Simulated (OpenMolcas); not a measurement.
# Mn⁴⁺ among point charges: CASSCF and CASPT2 levels and susceptibility

Aim: the splitting of the states of Mn⁴⁺ in the field of 3 point charges, its lowest levels with spin-orbit coupling and its magnetic susceptibility.

Method: state-averaged CASSCF and CASPT2, spin-orbit coupling by RASSI with atomic mean-field integrals. Code: OpenMolcas 26.06.

### Step 1. The system

| Item | Value |
| --- | --- |
| Species | Mn⁴⁺ (manganese, Z = 25, 21 electrons) |
| Basis | ANO-RCC-VDZP [5s4p2d1f], 34 functions |
| Scalar Hamiltonian | DKH2, point nucleus |
| Inactive shells | 1s 2s 2p 3s 3p |
| Active space | 3 electrons in 5 orbitals (3d) |
| Some configurations of this space | 3d3 |
| Orbitals | optimised for each spin and parity, averaged over all roots |

Outer shells as boxes (Hund's rule):

3d3
```
3d [↑ ][↑ ][↑ ][  ][  ]
```

The ion sits among 3 point charges of -2 e arranged as a planar triangle (D3h), 1.92 Å from the ion.

Each step is its own input file, run in one work folder so that later steps find the files of earlier ones. Labels, J, g values, rates, χT and fits are worked out afterwards by a script from the matrices that RASSI stores.

### Step 2. One- and two-electron integrals

Contents of a.inp:

```
&GATEWAY
Coord
1

Mn 0.0 0.0 0.0
Basis=ANO-RCC-VDZP
Group=NoSym
NoMove
AngMom=0.0 0.0 0.0
AMFI
XField
3 Angstrom 0
1.920000 0.000000 0.000000 -2.000000
-0.960000 1.662769 0.000000 -2.000000
-0.960000 -1.662769 0.000000 -2.000000
&SEWARD
```

Command:

```sh
OMP_NUM_THREADS=1 MOLCAS_MEM=1689 MOLCAS_PROJECT=a pymolcas a.inp > a.log
```

The log of the run:

```text
Basis set label: MN.ANO-RCC...5S4P2D1F.

      Electronic valence basis set:
      ------------------
      Associated Effective Charge  25.000000 au
      Associated Actual Charge     25.000000 au
      Nuclear Model: Point charge

      Shell  nPrim  nBasis  Cartesian Spherical Contaminant
         s      21       5        X
         p      15       4        X
         d      10       2                 X
         f       6       1                 X
                  Relativistic Douglas-Kroll-Hess integrals:
                    - DKH order of Hamiltonian: 2
                    - DKH order of Properties : 0
                  Atomic mean-field integrals
```

### Step 3. Reference wave functions, quartets, 10 roots

Contents of a.inp:

```
&RASSCF
FileOrb=start.orb
Symmetry=1
Spin=4
nActEl=3 0 0
Inactive=9
Ras2=5
CIRoot=10 10 1
SDav=10
CIMx=300
Iter=120 100
PrWF=0.3
OrbListing=Nothing
MaxOrb=0
>>> COPY $Project.JobIph JOB001
```

start.orb holds the contracted functions of the basis, ordered by shell, or the orbitals of the step before.

The log of the run, shortened:

```text
[...]
      Number of active orbitals                  5
[...]
      Spin quantum number                      1.5
[...]
      Active orbitals                            5
[...]
      Number of CSFs                            10
      Number of root(s) required                10
[...]
      Convergence after  9 iterations
[...]
      Natural orbitals and occupation numbers for root  1
      sym 1:   1.000000   0.500000   0.500000   0.500000   0.500000
      Natural orbitals and occupation numbers for root  2
      sym 1:   1.000000   0.500000   0.500000   0.500000   0.500000
      Natural orbitals and occupation numbers for root  3
      sym 1:   0.000000   1.000000   1.000000   1.000000  -0.000000
::    RASSCF root number  1 Total energy:  -1160.17977836
::    RASSCF root number  2 Total energy:  -1160.17976414
::    RASSCF root number  3 Total energy:  -1160.17332069
[...]
::    RASSCF root number  7 Total energy:  -1160.16811363
::    RASSCF root number  8 Total energy:  -1160.09727312
::    RASSCF root number  9 Total energy:  -1160.06368058
::    RASSCF root number 10 Total energy:  -1160.06368058
```

### Step 4. CASSCF: doublets, 40 roots

Contents of a.inp:

```
&RASSCF
FileOrb=start.orb
Symmetry=1
Spin=2
nActEl=3 0 0
Inactive=9
Ras2=5
CIRoot=40 40 1
SDav=40
CIMx=300
Iter=120 100
PrWF=0.3
OrbListing=Nothing
MaxOrb=0
>>> COPY $Project.JobIph JOB002
```

The log of the run, shortened:

```text
[...]
      Number of active orbitals                  5
[...]
      Spin quantum number                      0.5
[...]
      Active orbitals                            5
[...]
      Number of CSFs                            40
      Number of root(s) required                40
[...]
      Convergence after  7 iterations
[...]
      Natural orbitals and occupation numbers for root  1
      sym 1:   0.402020   0.840394   0.515172   0.840394   0.402020
      Natural orbitals and occupation numbers for root  2
      sym 1:   0.412814   0.716463   0.692853   0.798455   0.379416
      Natural orbitals and occupation numbers for root  3
      sym 1:   0.412930   0.798455   0.379312   0.716463   0.692841
::    RASSCF root number  1 Total energy:  -1160.08803206
::    RASSCF root number  2 Total energy:  -1160.08720008
::    RASSCF root number  3 Total energy:  -1160.08720008
[...]
::    RASSCF root number 27 Total energy:  -1160.01962990
::    RASSCF root number 28 Total energy:  -1160.01962990
::    RASSCF root number 29 Total energy:  -1159.95776605
::    RASSCF root number 30 Total energy:  -1159.95776605
```

### Step 5. RASSI: spin-orbit coupling between the states

Contents of a.inp:

```
&RASSI
NrOfJobIphs=2 10 40
1 2 3 4 5 6 7 8 9 10
1 2 3 4 5 6 7 8 9 10 11 12 13 14 15 16 17 18 19 20 21 22 23 24 25 26 27
28 29 30 31 32 33 34 35 36 37 38 39 40
IphNames
JOB001
JOB002
EJob
SpinOrbit
DIPRint=1.0
SOCoupling=1000.0
Subsets=2
Property=9
'ANGMOM' 1 'ANGMOM' 2 'ANGMOM' 3 'MLTPL  1' 1 'MLTPL  1' 2 'MLTPL  1' 3
'AMFI' 1 'AMFI' 2 'AMFI' 3
SOProperty=3
'ANGMOM' 1 'ANGMOM' 2 'ANGMOM' 3
```

The log of the run, shortened:

```text
SPIN-FREE ENERGIES:
  (Shifted by EMIN (a.u.) =      -1160.1797783630)
 SF State       Relative EMIN(au)   Rel lowest level(eV)    D:o, cm**(-1)      L_eff
     1             0.0000000000        0.0000000000              0.0000         3.0
     2             0.0000142238        0.0003870501              3.1218         3.0
     3             0.0064576750        0.1757222883           1417.2958         3.0
     4             0.0064576775        0.1757223575           1417.2964         3.0
     5             0.0092803982        0.2525324986           2036.8120         2.8
     6             0.0116647276        0.3174134080           2560.1118         3.0
     7             0.0116647286        0.3174134365           2560.1120         3.0
     8             0.0825052450        2.2450820877          18107.8082         1.4
    11             0.0917463037        2.4965441055          20135.9862         4.0
    12             0.0925782811        2.5191833649          20318.5841         3.9
[...]
Eigenvalues of complex Hamiltonian:
   -----------------------------------
  (Shifted by EMIN (a.u.) =      -1160.1797783630)
 SO State       Relative EMIN(au)   Rel lowest level(eV)    D:o, cm**(-1)     J-value
     1            -0.0032625322        0.0000000000              0.0000         1.4
     2            -0.0032625322        0.0000000000              0.0000         1.4
     3            -0.0013334716        0.0524924150            423.3799         1.7
     4            -0.0013334716        0.0524924150            423.3799         1.7
     5             0.0007065564        0.1080044039            871.1143         1.8
     6             0.0007065564        0.1080044039            871.1143         1.8
     7             0.0028661338        0.1667694996           1345.0867         1.7
     8             0.0028661338        0.1667694996           1345.0867         1.7
     9             0.0039091246        0.1951507244           1573.9967         2.1
    10             0.0039091246        0.1951507244           1573.9967         2.1
    11             0.0052504900        0.2316511362           1868.3924         2.5
[...]
```

These steps: 8.9 s of run time, 1 thread of Arm Neoverse V2, shared host.

Spin-free states, with their symmetry labels:

```tsv
state	degeneracy	E (cm-1)	free-ion L (%)
4A2	1	0	F (100)
4A1	1	3	F (100)
4E	2	1417	F (100)
4A2	1	2037	F (88)
4E	2	2560	F (97)
4A2	1	18108	P (88)
2A1	1	20136	G (98)
2E	2	20319	G (95)
2E	2	21140	G (95)
2A2	1	21978	G (91)
2A1	1	21985	G (91)
2E	2	23164	G (90)
2A2	1	23249	H (94)
2E	2	23792	H (94)
2E	2	25195	H (76)
4E	2	25481	P (97)
2E	2	26030	P (83)
2E	2	28424	D (78)
2A1	1	28825	H (90)
2A2	1	28827	H (90)
2A2	1	30272	P (96)
2E	2	32535	H (90)
2E	2	33188	D (80)
2A1	1	33979	D (99)
```

With spin-orbit coupling:

```
E (cm-1)  Degeneracy  Label  2S+1                g
     0.0           2   E3/2     4   0.00 0.00 0.05
   423.4           2   E1/2     4   0.02 0.02 4.07
   871.1           2   E1/2     4   0.02 0.02 8.06
    1345           2   E3/2     4  0.00 0.00 12.00
    1574           2   E1/2     4   0.31 0.31 1.80
    1868           2   E3/2     4   0.00 0.00 2.25
    2218           2   E1/2     4   0.00 0.00 6.09
    2314           2   E1/2     4   1.99 2.44 2.44
    2587           2   E3/2     4   0.00 0.00 5.49
    2602           2   E1/2     4   0.00 0.00 9.94
    3138           2   E1/2     4   2.64 4.27 4.27
    3590           2   E1/2     4   0.00 0.00 7.84
    3613           2   E1/2     4   1.17 6.13 6.13
    3628           2   E3/2     4   0.00 0.00 4.20
   18765           2   E3/2     4   0.00 0.00 5.99
   18783           2   E1/2     4   2.00 3.92 3.92
   20618           2   E1/2     2   1.18 3.13 3.13
   21019           2   E1/2     2   0.83 5.09 5.09
   21027           2   E3/2     2   0.00 0.00 3.79
   21597           2   E3/2     2   0.00 0.00 2.21
   22067           2   E1/2     2   0.01 0.01 5.83
   22340           2   E1/2     2   0.03 0.03 4.17
   23038           2   E1/2     2   0.02 0.02 8.00
   23498           2   E1/2     2   0.00 0.00 6.00
```

The table of states holds 24 of 33 computed; the rest, higher up, is left out. Labels of spin-orbit levels are those of the rotation subgroup (D3 for D3h). Principal g values are given for doublets only; a zero marks a field direction without first-order Zeeman splitting.

Powder χT (cm³ K/mol): 0.00 at 2 K, 0.01 at 5 K, 0.02 at 10 K, 0.04 at 20 K, 0.11 at 50 K, 0.22 at 100 K, 0.33 at 150 K, 0.45 at 200 K, 0.56 at 250 K, 0.68 at 300 K.

Orbitals of the lowest block (energies include the constant potential of the surroundings):

```tsv
shell	space	energy (hartree)	mean occupation	⟨r²⟩ (bohr²)
1s	inactive	-243.0386	2.000	0.00495
2s	inactive	-30.1450	2.000	0.0909
2p	inactive	-25.4991	6.000	0.0744
3s	inactive	-4.3459	2.000	0.817
3p	inactive	-2.9255	6.000	0.896
3d	RAS2		3.000	1.15
```

### Step 6. CASPT2: IPEA 0.25, imaginary shift 0.1 (closed shells correlated: 3s 3p)

Contents of a.inp:

```
>>> COPY JOB001 $Project.JobIph
&CASPT2
Multistate=10 1 2 3 4 5 6 7 8 9 10
NoMult
Frozen=5
IPEA=0.25
Imaginary=0.1
MaxIter=60
WThr=0.0 0.3 0.05
PrWF=0.5
NoMix
>>> COPY JOB002 $Project.JobIph
&CASPT2
Multistate=40 1 2 3 4 5 6 7 8 9 10 11 12 13 14 15 16 17 18 19 20 21 22
23 24 25 26 27 28 29 30 31 32 33 34 35 36 37 38 39 40
NoMult
Frozen=5
IPEA=0.25
Imaginary=0.1
MaxIter=60
WThr=0.0 0.3 0.05
PrWF=0.5
NoMix
```

The log of the run, shortened:

```text
[...]
      Active orbitals                            5
[...]
      E2 (Variational):          -0.2313610987
      Total energy:           -1160.4111394617
[...]
::    CASPT2 Root  1     Total energy:  -1160.41113946
::    CASPT2 Root  2     Total energy:  -1160.41113211
[...]
::    CASPT2 Root 27     Total energy:  -1160.25180987
::    CASPT2 Root 28     Total energy:  -1160.25180980
::    CASPT2 Root 29     Total energy:  -1160.20841606
::    CASPT2 Root 30     Total energy:  -1160.20828606
```

This run took 3.4 s in all on 1 thread of Arm Neoverse V2, shared host.

SS-CASPT2: lowest energy less the reference's lowest, -0.2314 hartree; reference weights 0.960 to 0.968.

Spin-free states, with their symmetry labels:

```tsv
state	degeneracy	E (cm-1)	free-ion L (%)
4A2	1	0	F (100)
4A1	1	2	F (100)
4A2	1	1629	F (88)
4E	2	2289	F (100)
4E	2	2513	F (97)
4A2	1	15614	P (88)
2A1	1	18357	G (98)
2E	2	18456	G (95)
2E	2	19608	G (95)
2A2	1	20405	G (91)
2A1	1	20410	G (91)
2E	2	21892	G (90)
2A2	1	22560	H (94)
2E	2	22948	P (83)
2E	2	23182	H (94)
4E	2	23204	P (97)
2E	2	23861	H (76)
2E	2	24870	D (78)
2A2	1	27436	P (96)
2A1	1	27944	H (90)
2A2	1	27945	H (90)
2E	2	29301	D (80)
2A1	1	29959	D (99)
2E	2	32356	H (90)
```

With spin-orbit coupling:

```csv
E (cm-1),Degeneracy,Label,2S+1,g
0,2,E3/2,4,0.00 0.00 0.02
430,2,E1/2,4,0.01 0.01 4.03
880,2,E1/2,4,0.01 0.01 8.03
1330,2,E3/2,4,0.00 0.00 12.00
1920,2,E1/2,4,0.86 0.86 1.59
2120,2,E3/2,4,0.00 0.00 5.42
2430,2,E1/2,4,1.11 1.84 1.84
2680,2,E3/2,4,0.00 0.00 2.88
2900,2,E1/2,4,0.00 0.00 6.65
3100,2,E1/2,4,3.02 3.78 3.78
3440,2,E1/2,4,0.00 0.00 9.98
3510,2,E1/2,4,0.50 5.07 5.07
3640,2,E3/2,4,0.00 0.00 3.68
3690,2,E1/2,4,0.00 0.00 7.32
16260,2,E3/2,4,0.00 0.00 5.99
16280,2,E1/2,4,2.00 3.92 3.92
18790,2,E1/2,2,0.98 3.40 3.40
19180,2,E3/2,2,0.00 0.00 3.90
19230,2,E1/2,2,1.02 5.37 5.37
20050,2,E3/2,2,0.00 0.00 2.10
20520,2,E1/2,2,0.01 0.01 5.77
20760,2,E1/2,2,0.02 0.02 4.23
21460,2,E1/2,2,0.01 0.01 8.00
22220,2,E1/2,2,0.00 0.00 6.00
```

Powder χT (cm³ K/mol): 0.00 at 2 K, 0.01 at 5 K, 0.02 at 10 K, 0.04 at 20 K, 0.11 at 50 K, 0.22 at 100 K, 0.34 at 150 K, 0.46 at 200 K, 0.58 at 250 K, 0.69 at 300 K.

### Step 7. The methods side by side

A. CASSCF
B. SS-CASPT2, IPEA 0.25, imaginary shift 0.1 (closed shells correlated: 3s 3p)

```tsv
method	ground state	first state of that spin (cm-1)	first gap with spin-orbit (cm-1)	χT at 300 K
A	4A2	4A1 3.122	423.4	0.68
B	4A2	4A1 1.613	431.2	0.69
```

### Step 8. Results

```
                                            quantity                                                                        value
                                              method  SS-CASPT2, IPEA 0.25, imaginary shift 0.1 (closed shells correlated: 3s 3p)
                              spin-free ground state                                              4A2, 1-fold in its orbital part
first state of the same spin within the active space                                                             4A1 at 1.61 cm⁻¹
                                        lowest level                                            2-fold E3/2, g = 0.00, 0.00, 0.02
                                          next level                                                                   431.2 cm⁻¹
                                         χT at 300 K                                                               0.69 cm³ K/mol
                           effective moment at 300 K                                                                      2.36 μB
```

Cost by method:

```tsv
method	time of its own steps	time with the reference
A. CASSCF	8.9 s	8.9 s
B. SS-CASPT2, IPEA 0.25, imaginary shift 0.1, +3s 3p	3.4 s	12 s
```

Times are of one thread on a shared host.

**Reading.** The spin-free ground state (4A2) comes to 100 % from free-ion F terms and keeps the highest spin of the shell. χT at 300 K is 0.69, against 1.88 cm³ K/mol for the spin alone, so spin-orbit coupling lowers it. CASPT2 does not keep the components of a term degenerate, and the means are used. The field of point charges can differ much from that of real complexes. This is an electrostatic model: the charges have no orbitals.
